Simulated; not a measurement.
# CO on a TiAl(101) slab cut from the P4/mmm phase: a probe moved over the surface at fixed height, part 2 of 4

A grid of calculations on CO on a TiAl(101) slab cut from the P4/mmm phase (12 atoms of substrate and one adsorbate in a 2 × 1 cell), to see where the energy is lowest and how it rises around there.

DFT PBE+D3(BJ), scalar-relativistic, plane waves, PAW.

## 8. Variant: symmetry.detect false, preconditioner local_kerker

The input, input.yaml:

```yaml
crystal:
  lattice:
    - [5.5640821095, 0.0, 0.0]
    - [0.0, 4.8847198225, 0.0]
    - [0.0, 0.0, 23.7242850386]
  atoms:
    - { symbol: Ti, position: [0.0, 0.3243752816, 0.1686036057] }
    - { symbol: Ti, position: [0.5, 0.3243752816, 0.1686036057] }
    - { symbol: Al, position: [0.25, 0.8243752816, 0.1686036057] }
    - { symbol: Al, position: [0.75, 0.8243752816, 0.1686036057] }
    - { symbol: Ti, position: [0.0, 0.6397042922, 0.2654835152] }
    - { symbol: Ti, position: [0.5, 0.6397042922, 0.2654835152] }
    - { symbol: Al, position: [0.25, 0.1422936993, 0.2644467] }
    - { symbol: Al, position: [0.75, 0.1422936993, 0.2644467] }
    - { symbol: Ti, position: [0.0, 0.9635566543, 0.3586694966] }
    - { symbol: Ti, position: [0.5, 0.9635566543, 0.3586694966] }
    - { symbol: Al, position: [0.25, 0.4605914795, 0.3656289336] }
    - { symbol: Al, position: [0.75, 0.4605914795, 0.3656289336] }
    - { symbol: O, position: [0.375, 0.9605914795, 0.5173721787] }
    - { symbol: C, position: [0.375, 0.9605914795, 0.5658457153] }
  symmetry: { detect: false }
basis:
  ecutwfc: 420
kpoints:
  mp_grid: { grid: [5, 6, 1] }
hamiltonian:
  xc: pbe
  pseudopotentials: { kind: paw, paw: { folder: soft_1 } }
  dispersion: d3bj
scf:
  occupations: { method: gaussian, width: 0.1 }
  mixing: { preconditioner: local_kerker }
output:
  forces: true
  eigenvalues: true
efield:
  axis: 3
  dipole_correction: true
  ramp_width: 0.04
```

Launch:

```
dft run input.yaml --threads 4 --pin off --max-ram 12288MiB --backend cpu --events-out ev --progress --plain --runs-dir out
```

What it wrote:

```text
Warning: RAYON_NUM_THREADS=4 ignored (pool sized by the plan → 4); use --threads N
Engine: dft, aarch64-unknown-linux-gnu
Pseudopotentials: kind: paw
Pseudopotential: Ti, paw, valence charge 12, recommended cutoff 420 eV (normal), <dir>
Pseudopotential: Al, paw, valence charge 3, recommended cutoff 420 eV (normal), <dir>
Pseudopotential: O, paw, valence charge 6, recommended cutoff 420 eV (normal), <dir>
Pseudopotential: C, paw, valence charge 4, recommended cutoff 420 eV (normal), <dir>
Functional definition: PBE
  parameter kappa = 0.804
  parameter beta = 0.06672455060314922
  exchange = pbe_x(kappa = kappa, mu = beta*pi^2/3)
  correlation = pbe_c(beta = beta)
Crystal: 14 atoms, lattice volume = 644.802 Å³
Basis set: ecut = 420 eV, 12625 PW (Γ), exchange–correlation on 80×72×320 points (8 copies of the dense FFT grid, shifted against one another)
Bands: 64, of which v1, the nominal top of the filled ones, is band 50 counted from 1 (49 counted from 0)
Symmetry: 1 space group operations
k-points: 16 of 30 (time reversal used)
Non-local potential: Ti, projectors of the file, l = 0: 3, l = 1: 2, l = 2: 3, l = 3: 1
Non-local potential: Al, projectors of the file, l = 0: 2, l = 1: 2, l = 2: 1
Non-local potential: O, projectors of the file, l = 0: 2, l = 1: 2, l = 2: 1
Non-local potential: C, projectors of the file, l = 0: 2, l = 1: 2, l = 2: 1
PAW form: soft (Blöchl's): semilocal exchange-correlation on the pseudo side does not see the compensation charge
PAW one-centre angular grid: Ti, 590 points (default); XC on 64 Gauss nodes
PAW one-centre angular grid: Al, 110 points (default); XC on 64 Gauss nodes
PAW one-centre angular grid: O, 110 points (default); XC on 64 Gauss nodes
PAW one-centre angular grid: C, 110 points (default); XC on 64 Gauss nodes
Initial wavefunctions: pseudopotential atomic-orbital guess
Functional: x = pbe(κ = 0.804, μ = 0.2195149727645171), c = pbe(β = 0.06672455060314922)
SCF iter   1: F=—  HF=-19049.881943 eV  |F-HF|=—  |Δ(HF+E_count)|=         —  Δρ=4.25e-2  dr2=5.66e1  ethr=3.10e-3  p=0.000 e·Å  D=7.80e-7 V/Å  ΔV_dip=-0.00 eV  dr2_dipole=5.43e-2  V_vac-E_F(+/−)=7.80/7.80 eV  ⟨swp⟩=7.9  Hψ=5194  notcnv=0
efield: sawtooth ramp at fractional position 0.8472 (placed from the atoms, in the widest stretch of the axis that holds none; the zero of the levels goes with the place), width 0.0400; the density the first Hamiltonian is built on has a dipole p = 0.000 e·Å; the dipole correction subtracts the counter field D = 7.80e-7 V/Å, which shifts the + side's vacuum level by -0.00 eV against the − side's; the planar-averaged density in the ramp window peaks in size at 1.0e-6 e/Å³
SCF iter   2: F=—  HF=-19048.905568 eV  |F-HF|=—  |Δ(HF+E_count)|=   9.76e-1  Δρ=5.93e-2  dr2=5.75e1  ethr=3.10e-3  p=-0.309 e·Å  D=-8.68e-2 V/Å  ΔV_dip=2.06 eV  dr2_dipole=7.25e-2  V_vac-E_F(+/−)=11.97/9.91 eV  ⟨swp⟩=4.6  Hψ=2427  notcnv=0  defer=68  κ⁻¹=1.0e0(r=1)
SCF iter   3: F=—  HF=-19045.002124 eV  |F-HF|=—  |Δ(HF+E_count)|=    3.90e0  Δρ=2.73e-2  dr2=2.81e1  ethr=3.10e-3  p=-0.488 e·Å  D=-1.37e-1 V/Å  ΔV_dip=3.25 eV  dr2_dipole=5.74e0  V_vac-E_F(+/−)=11.60/8.35 eV  ⟨swp⟩=4.2  Hψ=2515  notcnv=0  defer=73  κ⁻¹=8.1e-2(r=2)
SCF iter   4: F=—  HF=-19052.102081 eV  |F-HF|=—  |Δ(HF+E_count)|=    7.10e0  Δρ=6.63e-2  dr2=3.66e2  ethr=3.10e-3  p=0.674 e·Å  D=1.89e-1 V/Å  ΔV_dip=-4.49 eV  dr2_dipole=1.15e2  V_vac-E_F(+/−)=6.55/11.00 eV  ⟨swp⟩=6.2  Hψ=3255  notcnv=0  defer=74  κ⁻¹=7.1e-3(r=3)
SCF iter   5: F=—  HF=-19043.413978 eV  |F-HF|=—  |Δ(HF+E_count)|=    8.69e0  Δρ=1.05e-2  dr2=4.40e0  ethr=3.10e-3  p=-0.244 e·Å  D=-6.84e-2 V/Å  ΔV_dip=1.62 eV  dr2_dipole=3.38e-1  V_vac-E_F(+/−)=9.41/7.77 eV  ⟨swp⟩=4.1  Hψ=1985  notcnv=0  defer=90  κ⁻¹=3.2e-4(r=4)
SCF iter   6: F=—  HF=-19042.998230 eV  |F-HF|=—  |Δ(HF+E_count)|=   4.16e-1  Δρ=8.81e-3  dr2=4.29e0  ethr=3.10e-3  p=-0.083 e·Å  D=-2.33e-2 V/Å  ΔV_dip=0.55 eV  dr2_dipole=1.01e0  V_vac-E_F(+/−)=7.08/6.52 eV  ⟨swp⟩=2.5  Hψ=1573  notcnv=0  defer=70  κ⁻¹=3.0e-4(r=5)
SCF iter   7: F=—  HF=-19042.780152 eV  |F-HF|=—  |Δ(HF+E_count)|=   2.18e-1  Δρ=4.47e-3  dr2=4.99e-1  ethr=3.10e-3  p=-0.055 e·Å  D=-1.54e-2 V/Å  ΔV_dip=0.37 eV  dr2_dipole=5.49e-2  V_vac-E_F(+/−)=5.21/4.84 eV  ⟨swp⟩=2.1  Hψ=1354  notcnv=0  defer=73  κ⁻¹=1.1e-4(r=6)
SCF iter   8: F=—  HF=-19042.763867 eV  |F-HF|=—  |Δ(HF+E_count)|=   1.63e-2  Δρ=5.39e-3  dr2=7.01e-1  ethr=4.99e-4  p=-0.039 e·Å  D=-1.08e-2 V/Å  ΔV_dip=0.26 eV  dr2_dipole=1.05e-1  V_vac-E_F(+/−)=4.75/4.49 eV  ⟨swp⟩=2.0  Hψ=1633  notcnv=0  defer=82  κ⁻¹=7.5e-5(r=7)
SCF iter   9: F=—  HF=-19042.744264 eV  |F-HF|=—  |Δ(HF+E_count)|=   1.96e-2  Δρ=2.30e-3  dr2=3.30e-1  ethr=4.99e-4  p=-0.033 e·Å  D=-9.20e-3 V/Å  ΔV_dip=0.22 eV  dr2_dipole=9.60e-2  V_vac-E_F(+/−)=4.49/4.28 eV  ⟨swp⟩=2.0  Hψ=1206  notcnv=0  defer=82  κ⁻¹=1.2e-5(r=8)
SCF iter  10: F=—  HF=-19042.738772 eV  |F-HF|=—  |Δ(HF+E_count)|=   5.49e-3  Δρ=8.22e-4  dr2=1.05e-2  ethr=3.30e-4  p=-0.050 e·Å  D=-1.40e-2 V/Å  ΔV_dip=0.33 eV  dr2_dipole=3.86e-4  V_vac-E_F(+/−)=4.47/4.14 eV  ⟨swp⟩=1.2  Hψ=947  notcnv=0  defer=82  κ⁻¹=4.2e-6(r=8)
SCF iter  11: F=—  HF=-19042.738610 eV  |F-HF|=—  |Δ(HF+E_count)|=   1.62e-4  Δρ=9.56e-4  dr2=4.08e-2  ethr=1.05e-5  p=-0.043 e·Å  D=-1.22e-2 V/Å  ΔV_dip=0.29 eV  dr2_dipole=9.21e-3  V_vac-E_F(+/−)=4.43/4.14 eV  ⟨swp⟩=2.0  Hψ=1343  notcnv=0  defer=82  κ⁻¹=7.7e-6(r=8)
SCF iter  12: F=—  HF=-19042.738135 eV  |F-HF|=—  |Δ(HF+E_count)|=   4.75e-4  Δρ=6.43e-4  dr2=2.82e-2  ethr=1.05e-5  p=-0.043 e·Å  D=-1.21e-2 V/Å  ΔV_dip=0.29 eV  dr2_dipole=7.17e-3  V_vac-E_F(+/−)=4.43/4.14 eV  ⟨swp⟩=1.6  Hψ=1162  notcnv=0  defer=82  κ⁻¹=2.0e-6(r=8)
SCF iter  13: F=—  HF=-19042.737698 eV  |F-HF|=—  |Δ(HF+E_count)|=   4.37e-4  Δρ=2.29e-4  dr2=1.29e-3  ethr=1.05e-5  p=-0.045 e·Å  D=-1.28e-2 V/Å  ΔV_dip=0.30 eV  dr2_dipole=4.26e-4  V_vac-E_F(+/−)=4.44/4.14 eV  ⟨swp⟩=1.1  Hψ=1067  notcnv=0  defer=82  κ⁻¹=1.9e-4(r=8)
SCF iter  14: F=—  HF=-19042.737780 eV  |F-HF|=—  |Δ(HF+E_count)|=   8.24e-5  Δρ=1.99e-4  dr2=5.34e-4  ethr=1.29e-6  p=-0.040 e·Å  D=-1.13e-2 V/Å  ΔV_dip=0.27 eV  dr2_dipole=5.50e-7  V_vac-E_F(+/−)=4.42/4.15 eV  ⟨swp⟩=2.0  Hψ=1255  notcnv=0  defer=82  κ⁻¹=2.0e-4(r=8)
SCF iter  15: F=—  HF=-19042.737796 eV  |F-HF|=—  |Δ(HF+E_count)|=   1.55e-5  Δρ=1.11e-4  dr2=8.96e-4  ethr=5.34e-7  p=-0.038 e·Å  D=-1.06e-2 V/Å  ΔV_dip=0.25 eV  dr2_dipole=2.00e-4  V_vac-E_F(+/−)=4.42/4.17 eV  ⟨swp⟩=2.0  Hψ=1192  notcnv=0  defer=82  κ⁻¹=7.2e-5(r=8)
SCF iter  16: F=—  HF=-19042.737820 eV  |F-HF|=—  |Δ(HF+E_count)|=   2.37e-5  Δρ=4.21e-5  dr2=2.29e-5  ethr=5.34e-7  p=-0.037 e·Å  D=-1.03e-2 V/Å  ΔV_dip=0.24 eV  dr2_dipole=1.63e-6  V_vac-E_F(+/−)=4.42/4.17 eV  ⟨swp⟩=1.1  Hψ=953  notcnv=0  defer=82  κ⁻¹=3.5e-5(r=8)
SCF iter  17: F=—  HF=-19042.737819 eV  |F-HF|=—  |Δ(HF+E_count)|=   1.07e-6  Δρ=4.28e-5  dr2=1.08e-4  ethr=2.29e-8  p=-0.035 e·Å  D=-9.75e-3 V/Å  ΔV_dip=0.23 eV  dr2_dipole=3.26e-5  V_vac-E_F(+/−)=4.41/4.18 eV  ⟨swp⟩=2.8  Hψ=1378  notcnv=0  defer=82  κ⁻¹=2.8e-5(r=8)
SCF iter  18: F=—  HF=-19042.737828 eV  |F-HF|=—  |Δ(HF+E_count)|=   9.28e-6  Δρ=4.19e-5  dr2=1.49e-4  ethr=2.29e-8  p=-0.034 e·Å  D=-9.61e-3 V/Å  ΔV_dip=0.23 eV  dr2_dipole=4.67e-5  V_vac-E_F(+/−)=4.41/4.18 eV  ⟨swp⟩=2.0  Hψ=1040  notcnv=0  defer=82  κ⁻¹=1.4e-5(r=8)
SCF iter  19: F=—  HF=-19042.737829 eV  |F-HF|=—  |Δ(HF+E_count)|=   7.42e-7  Δρ=2.10e-5  dr2=3.40e-5  ethr=2.29e-8  p=-0.034 e·Å  D=-9.51e-3 V/Å  ΔV_dip=0.23 eV  dr2_dipole=9.55e-6  V_vac-E_F(+/−)=4.41/4.18 eV  ⟨swp⟩=1.1  Hψ=952  notcnv=0  defer=82  κ⁻¹=1.5e-5(r=8)
SCF iter  20: F=—  HF=-19042.737830 eV  |F-HF|=—  |Δ(HF+E_count)|=   1.10e-6  Δρ=1.70e-5  dr2=2.07e-5  ethr=2.29e-8  p=-0.034 e·Å  D=-9.49e-3 V/Å  ΔV_dip=0.23 eV  dr2_dipole=5.58e-6  V_vac-E_F(+/−)=4.41/4.18 eV  ⟨swp⟩=1.2  Hψ=955  notcnv=0  defer=82  κ⁻¹=8.7e-6(r=8)
SCF iter  21: F=—  HF=-19042.737834 eV  |F-HF|=—  |Δ(HF+E_count)|=   4.06e-6  Δρ=1.90e-5  dr2=3.12e-5  ethr=2.07e-8  p=-0.034 e·Å  D=-9.49e-3 V/Å  ΔV_dip=0.23 eV  dr2_dipole=9.58e-6  V_vac-E_F(+/−)=4.41/4.18 eV  ⟨swp⟩=1.1  Hψ=955  notcnv=0  defer=82  κ⁻¹=1.0e-4(r=8)
SCF iter  22: F=—  HF=-19042.737835 eV  |F-HF|=—  |Δ(HF+E_count)|=   1.60e-6  Δρ=1.43e-5  dr2=9.67e-6  ethr=2.07e-8  p=-0.034 e·Å  D=-9.44e-3 V/Å  ΔV_dip=0.22 eV  dr2_dipole=2.32e-6  V_vac-E_F(+/−)=4.40/4.18 eV  ⟨swp⟩=1.1  Hψ=947  notcnv=0  defer=82  κ⁻¹=1.6e-4(r=8)
SCF iter  23: F=—  HF=-19042.737835 eV  |F-HF|=—  |Δ(HF+E_count)|=   4.21e-7  Δρ=4.88e-6  dr2=8.02e-7  ethr=9.67e-9  p=-0.034 e·Å  D=-9.45e-3 V/Å  ΔV_dip=0.22 eV  dr2_dipole=1.72e-7  V_vac-E_F(+/−)=4.40/4.18 eV  ⟨swp⟩=1.4  Hψ=970  notcnv=0  defer=82  κ⁻¹=7.2e-5(r=8)
SCF iter  24: F=-19042.737835 eV  HF=-19042.737835 eV  |F-HF|=2.36e-8  |Δ(HF+E_count)|=   2.97e-7  Δρ=1.98e-6  dr2=4.96e-8  ethr=1.00e-10  p=-0.034 e·Å  D=-9.44e-3 V/Å  ΔV_dip=0.22 eV  dr2_dipole=6.99e-10  V_vac-E_F(+/−)=4.40/4.18 eV  ⟨swp⟩=31.2  Hψ=6361  notcnv=0
the search or the solves at the SCF's close seem to have found levels that the self-consistency loop had missed (the run counts 1). By its estimate they hold under 1e-12 electrons; where the run keeps them, the occupations were computed again with them
SCF 1 converged in 24 iterations: F = -19042.737835 eV  dr2 = 4.96e-8
SCF converged after 24 iterations
Stability not checked: this state was not tested for a lower state beside it, because the mixer in use, unlike msr1, does not test its closes by its own steps (another_mixer; see scf.mixing.algorithm and scf.lower_state_search)
Free energy (F): -19042.737835 eV
Harris-Foulkes:  -19042.737835 eV  (|F-HF|=2.36e-8)
Internal energy: -19042.667414 eV  (E = F + TS)
E sigma→0 (E₀):  -19042.702624 eV
Entropy (-TS):   -0.070422 eV (-5.030 meV/atom)
Fermi energy:    0.726509 eV
Dipole field:    D = -0.009463 V/Å  (p = -0.033719 e·Å, saw-weighted, corrected)
Work function:   Φ+ = 4.4050 eV   Φ− = 4.1805 eV
Levels:          The Fermi level and band energies are counted from a zero that moves with the ramp; work functions are not
--- Per-component energies (eV) ---
  E_band       = -2008.829344
  E_kinetic    = 2064.971205
  E_local      = -60983.851061  (includes V_loc(G=0)·N_el)
  E_nonlocal   = 509.870327
  E_hartree    = 29352.421987
  E_xc         = -1033.525756
  E_vxc        = -1185.548497  (∫ρ·V_xc dr)
  E_paw        = -9334.608771  (= ΣΔE_a)
  E_vpaw       = -1117.444957  (= ΣTr[D̂ρ^β])
  E_aug_tail   = 0.000295  (compensation charges beyond the density's cutoff)
  E_efield     = 0.000160  (sawtooth field / dipole correction)
  E_vefield    = -1.691602  (∫n·V_field dr)
  E_ewald      = 20386.162398
  E_disp       = -4.108198  (pairwise vdW)
  E_smearing   = -0.070422  (= −TS)
  E_closure    = 0.000000  (closes the sum)
  Σ components = -19042.737835   (vs F -19042.737835, Δ=0.00e0)
--- Forces (eV/Å), atoms counted from 1 ---
  atom   1  Ti     0.00052664    -0.01650700     0.30946937
  atom   2  Ti    -0.00038933    -0.01440653     0.31255602
  atom   3  Al    -0.00018231     0.01169143    -0.30727547
  atom   4  Al     0.00020106     0.01145697    -0.30708838
  atom   5  Ti    -0.00083418    -0.00279295     0.00343110
  atom   6  Ti    -0.00050916    -0.01281813    -0.00289267
  atom   7  Al     0.00056646     0.00081909     0.00617550
  atom   8  Al    -0.00038136    -0.00035230     0.00263362
  atom   9  Ti    -0.01235907     0.00980174    -0.00279580
  atom  10  Ti     0.00489606     0.01465932     0.04686920
  atom  11  Al    -0.00405947    -0.00267379    -0.01979297
  atom  12  Al     0.00185751     0.00322117     0.00894578
  atom  13  O      0.01500755    -0.00323357     1.47847351
  atom  14  C     -0.00434047     0.00112096    -1.52870892
  max |Σ_I F_I| component: 1.36e-5 eV/Å
--- Band table (eV; the first three rows and the last of 16) ---
  k-point 0: bands = ["-56.0984", "-56.0318", "-56.0173", "-55.9504", "-55.6775", "-55.6095", "-32.5536", "-32.4908", "-32.4738", "-32.4631", "-32.4206", "-32.3991", "-32.3947", "-32.3295", "-32.3084", "-32.2443", "-32.1535", "-32.0956", "-32.0294", "-31.9519", "-31.8971", "-31.8461", "-31.7905", "-31.6239", "-24.2168", "-9.3653", "-7.8597", "-6.8469", "-6.8232", "-6.3168", "-4.7086", "-4.2744", "-3.5342", "-3.3157", "-2.6165", "-1.9831", "-1.6161", "-1.5274", "-1.5192", "-1.4721", "-1.2184", "-1.0251", "-0.9332", "-0.8826", "-0.3913", "-0.1517", "0.0578", "0.1830", "0.3466", "0.4727", "0.6636", "0.7755", "0.8872", "1.6347", "1.7944", "1.9747", "2.2590", "2.3105", "2.4037", "2.6735", "2.6825", "2.6896", "2.7750", "2.7986"]
  k-point 1: bands = ["-56.0984", "-56.0318", "-56.0173", "-55.9504", "-55.6775", "-55.6096", "-32.5539", "-32.4910", "-32.4737", "-32.4632", "-32.4205", "-32.3992", "-32.3955", "-32.3299", "-32.3090", "-32.2445", "-32.1535", "-32.0954", "-32.0292", "-31.9519", "-31.8971", "-31.8460", "-31.7904", "-31.6239", "-24.2166", "-9.3639", "-7.6908", "-6.8456", "-6.8356", "-6.1875", "-4.6690", "-4.2617", "-3.6135", "-3.1384", "-2.6591", "-2.5967", "-1.9337", "-1.8453", "-1.8230", "-1.3180", "-0.9654", "-0.8926", "-0.6914", "-0.5917", "-0.1730", "-0.0613", "0.0117", "0.1994", "0.3581", "0.3995", "0.6860", "0.8104", "1.0399", "1.4702", "1.6817", "1.8791", "2.1002", "2.2687", "2.2851", "2.6262", "2.6725", "2.6797", "2.6846", "2.8612"]
  k-point 2: bands = ["-56.0983", "-56.0318", "-56.0172", "-55.9504", "-55.6775", "-55.6096", "-32.5545", "-32.4912", "-32.4734", "-32.4634", "-32.4202", "-32.3994", "-32.3971", "-32.3307", "-32.3101", "-32.2450", "-32.1535", "-32.0952", "-32.0287", "-31.9519", "-31.8971", "-31.8459", "-31.7902", "-31.6239", "-24.2162", "-9.3612", "-7.2296", "-6.8599", "-6.8432", "-5.9662", "-4.7179", "-4.2366", "-3.7559", "-3.3341", "-2.7189", "-2.6625", "-2.6206", "-2.2071", "-1.6037", "-1.4132", "-0.8773", "-0.8651", "-0.7008", "-0.2290", "-0.1169", "0.0536", "0.1799", "0.4107", "0.4560", "0.6032", "0.7905", "1.0330", "1.2265", "1.3140", "1.3532", "1.6789", "1.7742", "1.7807", "1.8993", "2.3679", "2.5091", "2.6106", "2.6522", "2.7036"]
  k-point 15: bands = ["-56.0755", "-56.0549", "-55.9943", "-55.9736", "-55.6541", "-55.6332", "-32.5323", "-32.5128", "-32.4412", "-32.4215", "-32.3729", "-32.3527", "-32.2969", "-32.2869", "-32.2670", "-32.2431", "-32.1357", "-32.0815", "-32.0726", "-32.0522", "-31.9742", "-31.8269", "-31.8106", "-31.8096", "-24.2165", "-9.3627", "-6.9289", "-6.8582", "-6.8343", "-6.0174", "-5.4810", "-4.6462", "-4.2480", "-4.0202", "-3.2718", "-1.9760", "-1.5053", "-1.4042", "-1.0941", "-0.7418", "-0.6744", "-0.5215", "-0.3567", "-0.2326", "0.0154", "0.1947", "0.2274", "0.4767", "0.5712", "0.7852", "0.8299", "0.9188", "1.0833", "1.2959", "1.5150", "1.5525", "1.7725", "1.8851", "2.2898", "2.3376", "2.3617", "2.4604", "2.4916", "2.5366"]
```

It took 36 s on 4 threads of Arm Neoverse V2, shared host; peak memory 1.5 GiB.

```tsv
run	ending	energy change	gap (eV)	force (eV/Å)	cycles	time
step 7	converged	0	0.00	1.53	12	26 s
variant	converged	0.0 meV/atom	0.00	1.53	24	36 s
```

Same state: the changed use of symmetry and mixing leaves the energy within 0.5 meV/atom. Cost: 24 SCF cycles against 12.

(Continued in part 3 of 4.)
